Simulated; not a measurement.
# Be3Ni (I4/mmm): test of the smearing width

How much does the smearing width move the energy of Be3Ni (I4/mmm)? The task is a test of the smearing width, for Be3Ni (I4/mmm).

All numbers are computed with an electronic-structure code, driven from Python. Level of theory: DFT PBEsol, plane waves, PAW.

**1. The system**

Symmetry: I4/mmm, No. 139, tetragonal system. Conventional cell: a = 3.139 Å, b = 3.139 Å, c = 6.809 Å, α = 90.00°, β = 90.00°, γ = 90.00°. Be (site symmetry -4m2) is surrounded by 8 Be at 2.22 to 2.32 Å and 4 Ni at 2.32 Å. Be (site symmetry 4/mmm) has 4 Ni at 2.22 Å and 8 Be at 2.32 Å as nearest neighbours. Ni (site symmetry 4/mmm) has 12 Be at 2.22 to 2.32 Å as nearest neighbours.

No structure file is read: the coordinates are typed or built in the script.

**2. Script**

be3ni_smear.py reads:

```python
'''Smearing width test for Be3Ni.'''

import warnings

import dft as az
import matplotlib.pyplot as plt

warnings.simplefilter('ignore', az.DeckWarning)

xtal = (
    az.Lattice.from_parameters(3.13914, 3.13914, 6.80903, alpha=90, beta=90, gamma=90)
    .space_group(139, hermann_mauguin='I4/mmm')
    .atom('Be', (0.0, 0.5, 0.25))
    .atom('Be', (0.5, 0.5, 0.0))
    .atom('Ni', (0.0, 0.0, 0.0))
    .primitive()
    .moments(Ni=2.0)
)

base = (
    xtal.calculation()
    .functional('pbesol')
    .kpoints(spacing=0.26)
    .spin(az.SpinTreatment.COLLINEAR)
)

rows = []
for value in [0.3, 0.2, 0.1, 0.05]:
    summary = base.occupations('fermi_dirac', width=value).run(threads=1, backend='cpu').report
    rows.append((value, summary['free_energy_ev'] / len(summary['lattice']['sites']), summary['n_iterations'], summary['magnetization_mub'], summary['n_kpoints']))

print('  width (eV)   F/atom (eV)    iterations  moment (muB)      k-points')
for row in rows:
    print(f'{str(row[0]):>12s}  {row[1]:12.5f}  {row[2]:12d}  {row[3]:12.3f}  {row[4]:12d}')

# differences from the last row
for row in rows[:-1]:
    shift = 1000 * (row[1] - rows[-1][1])
    print(f'{row[0]}: {shift:+.2f} meV/atom' + ('  (within 5 meV)' if abs(shift) < 5 else ''))
plt.figure(figsize=(4.5, 3))
plt.plot([str(row[0]) for row in rows], [1000 * (row[1] - rows[-1][1]) for row in rows], 'o-')
plt.xlabel('width (eV)')
plt.ylabel('F - F(last) (meV/atom)')
plt.tight_layout()
plt.savefig('smear.png', dpi=100)
```

**3. The input behind the calls**

The engine receives this input (first run):

```yaml
crystal:
  lattice:
    a: 3.13914
    b: 3.13914
    c: 6.80903
    alpha: 90.0
    beta: 90.0
    gamma: 90.0
  space_group: 139
  setting:
    hermann_mauguin: I4/mmm
  atoms:
    - { symbol: Be, position: [0.0, 0.5, 0.25] }
    - { symbol: Be, position: [0.5, 0.5, 0.0] }
    - { symbol: Ni, position: [0.0, 0.0, 0.0] }
  reduce_to_primitive: true
kpoints:
  mp_grid:
    kspacing: 0.26
hamiltonian:
  xc: pbesol
magnetization:
  spin_polarized: true
  per_species:
    Ni: 2.0
scf:
  occupations:
    method: fermi_dirac
    width: 0.3
```

**4. The run**

Launch:

```
> python be3ni_smear.py
```

The program printed:

```text
RunWarning: the starting moments were not kept: the SCF closed with an absolute magnetisation of 4.2e-7 μB, where they sum to 2 μB in size (1 site). That is at most 0.1 of that sum. Measured as dr2_m measures the in/out step, that magnetisation stands 4.2e-14 [...]
  width (eV)   F/atom (eV)    iterations  moment (muB)      k-points
         0.3   -1519.34258            11        -0.000           126
         0.2   -1519.32043            11        -0.000           126
         0.1   -1519.30789            11        -0.000           126
        0.05   -1519.30506            12        -0.000           126
0.3: -37.52 meV/atom
0.2: -15.38 meV/atom
0.1: -2.83 meV/atom  (within 5 meV)
```

(Warnings from the package without file and line, shortened, repeats left out.)

Run time: 37 s. Hardware: 1 thread of Arm Neoverse V2, shared host; peak memory 0.52 GiB.

**5. What changed from run to run**

The engine's inputs for the other runs:

Run 2, against run 1:

```diff
@@ -29 +29 @@
-    width: 0.3
+    width: 0.2
```

Run 3, against run 1:

```diff
@@ -29 +29 @@
-    width: 0.3
+    width: 0.1
```

Run 4, against run 1:

```diff
@@ -29 +29 @@
-    width: 0.3
+    width: 0.05
```

**6. Run by run**

From the records of these 4 runs:

```csv
run,width (eV),energy from run 4 (meV/atom),the same at zero width (meV/atom),SCF cycles,CPU time (s)
1,0.3,-37.52,2.45,11,9
2,0.2,-15.38,0.99,11,8.6
3,0.1,-2.83,0.30,11,8.6
4,0.05,0.00,0.00,12,9.1
```

Energies are free energies F = E - TS of the smeared occupations. 

**7. Summary of results**

| quantity | value |
| --- | --- |
| runs compared | 4 |
| last run but one, from the last | -2.83 meV/atom |
| within 5 meV/atom of the last run from | 0.1 |

What this shows: Going from 0.05 to 0.3 eV changes F by -37.5 meV an atom. With this scheme F falls roughly as the square of the width; the report's estimate for zero width (energy_sigma0_ev) moves by only +2.4 meV. What to keep in mind:
- The SCF didn't keep the moments it started from (some shrank, vanished or turned); what is printed is the state reached.
- The overall sign of a collinear moment is arbitrary, and semilocal functionals can give small moments to compounds that are paramagnetic.
- The smearing is wide enough that free energy and stress hold a thermal part of the electrons.
- The narrowest width needs the finest mesh, so the last row is no converged reference.
- This cell is a computed structure, which may not be the phase found in nature.
- The script silences the warnings on its input, which a real study should read. The starting moments were not kept in at least one run, so it stands on a weaker or other magnetic state than the one typed.
